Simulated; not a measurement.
# Al2Cl2F: one candidate of a structure search

Aim: relax a trial structure of Al2Cl2F and see where it ends.

Method: DFT PBE, scalar-relativistic, plane waves, PAW.

### Step 1. The structure to begin with

It takes space group P-3m1 (No. 164, trigonal). The conventional cell has a = 3.996 Å, b = 3.996 Å, c = 6.471 Å, α = 90.00°, β = 90.00°, γ = 120.00°. Al (site symmetry 3m) is surrounded by 4 Cl at 2.40 to 2.44 Å. Cl (site symmetry 3m) is surrounded by 4 Al at 2.40 to 2.44 Å. F (site symmetry -3m) is surrounded by 6 Cl at 2.85 Å.

Coordinates:

```
Al Cl F
1.0
     3.99647    0.00000    0.00000
    -1.99824    3.46105    0.00000
     0.00000    0.00000    6.47063
Al Cl F
2 2 1
Direct
  0.33333 0.66667 0.36357
  0.66667 0.33333 0.63643
  0.33333 0.66667 0.74108
  0.66667 0.33333 0.25892
  0.00000 0.00000 0.00000
```

The cell is invented: species swapped into a database cell of LiNi2S2 (P-3m1, No. 164), with F on the Li sites, Al on the Ni sites and Cl on the S sites. Its size is a rough estimate.

### Step 2. Probe: one point on a coarse mesh

File input.yaml:

```yaml
crystal:
  lattice:
    - [3.99647141, 0.0, 0.0]
    - [-1.9982357, 3.46104576, 0.0]
    - [0.0, 0.0, 6.47063321]
  atoms:
    - { symbol: Al, position: [0.33333333, 0.66666667, 0.36357301] }
    - { symbol: Al, position: [0.66666667, 0.33333333, 0.63642699] }
    - { symbol: Cl, position: [0.33333333, 0.66666667, 0.74107802] }
    - { symbol: Cl, position: [0.66666667, 0.33333333, 0.25892198] }
    - { symbol: F, position: [0.0, 0.0, 0.0] }
basis:
  ecutwfc: 420
kpoints:
  mp_grid: { grid: [6, 6, 4] }
hamiltonian:
  xc: pbe
scf:
  occupations: { method: gaussian, width: 0.1 }
  lower_state_search: "off"
output:
  forces: true
  stress: true
  eigenvalues: true
```

On the command line:

```
$ dft run input.yaml --threads 1 --pin off --max-ram 2560MiB --backend cpu --events-out ev --progress --plain --runs-dir out
```

Output (excerpt; [...] marks lines left out):

```text
Warning: RAYON_NUM_THREADS=1 ignored (pool sized by the plan → 1); use --threads N
[...]
Pseudopotentials: kind: paw
Pseudopotential: Al, paw, valence charge 3, recommended cutoff 420 eV (normal), Al.paw
Pseudopotential: Cl, paw, valence charge 7, recommended cutoff 420 eV (normal), Cl.paw
Pseudopotential: F, paw, valence charge 7, recommended cutoff 420 eV (normal), F.paw
Functional definition: PBE
[...]
Crystal: 5 atoms, lattice volume = 89.502 Å³
Basis set: ecut = 420 eV, 1761 PW (Γ), exchange–correlation on 54×54×90 points (8 copies of the dense FFT grid, shifted against one another)
Bands: 19, of which v1, the nominal top of the filled ones, is band 14 counted from 1 (13 counted from 0)
Symmetry: 12 space group operations
[...]
Fermi energy:    6.487799 eV
[...]
--- Forces (eV/Å), atoms counted from 1 ---
  atom   1  Al     0.00000000    -0.00000000    -1.25751486
  atom   2  Al     0.00000000     0.00000000     1.25751486
  atom   3  Cl    -0.00000000    -0.00000000     1.20980054
  atom   4  Cl    -0.00000000     0.00000000    -1.20980054
  atom   5  F      0.00000000    -0.00000000     0.00000000
[...]
--- Stress (GPa, compression-positive) ---
       12.183446       0.000000       0.000000
        0.000000      12.183446      -0.000000
       -0.000000      -0.000000       8.544596
  P = ⅓ Tr σ = 10.9705 GPa (109.705 kbar)
--- Band table (eV; the first three rows and the last of 24) ---
  k-point 0: bands = ["-14.5813", "-12.2774", "-11.8774", "-2.3210", "-0.2788", "-0.2788", "0.1744", "0.1744", "0.5005", "3.4972", "4.0189", "4.0189", "4.2039", "5.3834", "8.7075", "8.7075", "8.7689", "8.7689", "9.0861"]
[...]
```

Wall time 3.2 s (1 thread of Intel Xeon at 2.70GHz, shared host); peak memory 0.36 GiB.

From the probe: pressure 11.0 GPa, largest force 1.26 eV/Å, gap on this mesh none (metal). A guess like this is first relaxed loosely on the coarse mesh.

### Step 3. Spin check on a coarse mesh

Edit input.yaml of step 2 so:

```diff
@@ -10,3 +10,3 @@
     - { symbol: Cl, position: [0.66666667, 0.33333333, 0.25892198] }
-    - { symbol: F, position: [0.0, 0.0, 0.0] }
+    - { symbol: F, position: [0.0, 0.0, 0.0], spin: 1.0 }
 basis:
@@ -24 +24,4 @@
   eigenvalues: true
+  populations: true
+magnetization:
+  spin_polarized: true
```

On the command line:

```
$ dft run input.yaml --threads 1 --pin off --max-ram 2560MiB --backend cpu --events-out ev --progress --plain --runs-dir out
```

Output (excerpt; [...] marks lines left out):

```text
[...]
SCF converged after 19 iterations
Magnetization: 0.0000 μB (13.5000 up, 13.5000 down)
Absolute magnetization: 0.0000 μB (∫|ρ↑−ρ↓|, with the PAW one-centre terms)
Spin contamination: 0.0000 ħ² per cell (⟨S²⟩ above its minimum at these occupations)
[...]
  k-point 0 ↑: bands = ["-14.5814", "-12.2774", "-11.8774", "-2.3210", "-0.2788", "-0.2788", "0.1744", "0.1744", "0.5005", "3.4972", "4.0188", "4.0188", "4.2040", "5.3834", "8.7076", "8.7076", "8.7689", "8.7689", "9.0861"]
[...]
--- Löwdin populations: 5 sites ---
  site symbol       q [e]    m [muB]
     0     Al      2.6122     0.0000
     1     Al      2.6122     0.0000
     2     Cl      6.8541     0.0000
     3     Cl      6.8541     0.0000
     4      F      7.6711     0.0000
  spilling = 0.014673 (of n_electrons = 27.000000)
```

It took 16 s on 1 thread of Intel Xeon at 2.70GHz, shared host; peak memory 0.4 GiB.

By site:

```tsv
atom	Löwdin electrons
Al1	2.61
Al2	2.61
Cl3	6.85
Cl4	6.85
F5	7.67
```

The Löwdin counts miss 0.40 of the 27 electrons, which the atomic orbitals do not span, so they are no charges.

The same cell is solved with trial moments on F. The largest site moment that stays is 0.00 μB and the cell's total 0.00 μB. The workflow keeps spin only above 0.25 μB on a site, so the next run goes without spin.

[end of part 1 of 3]
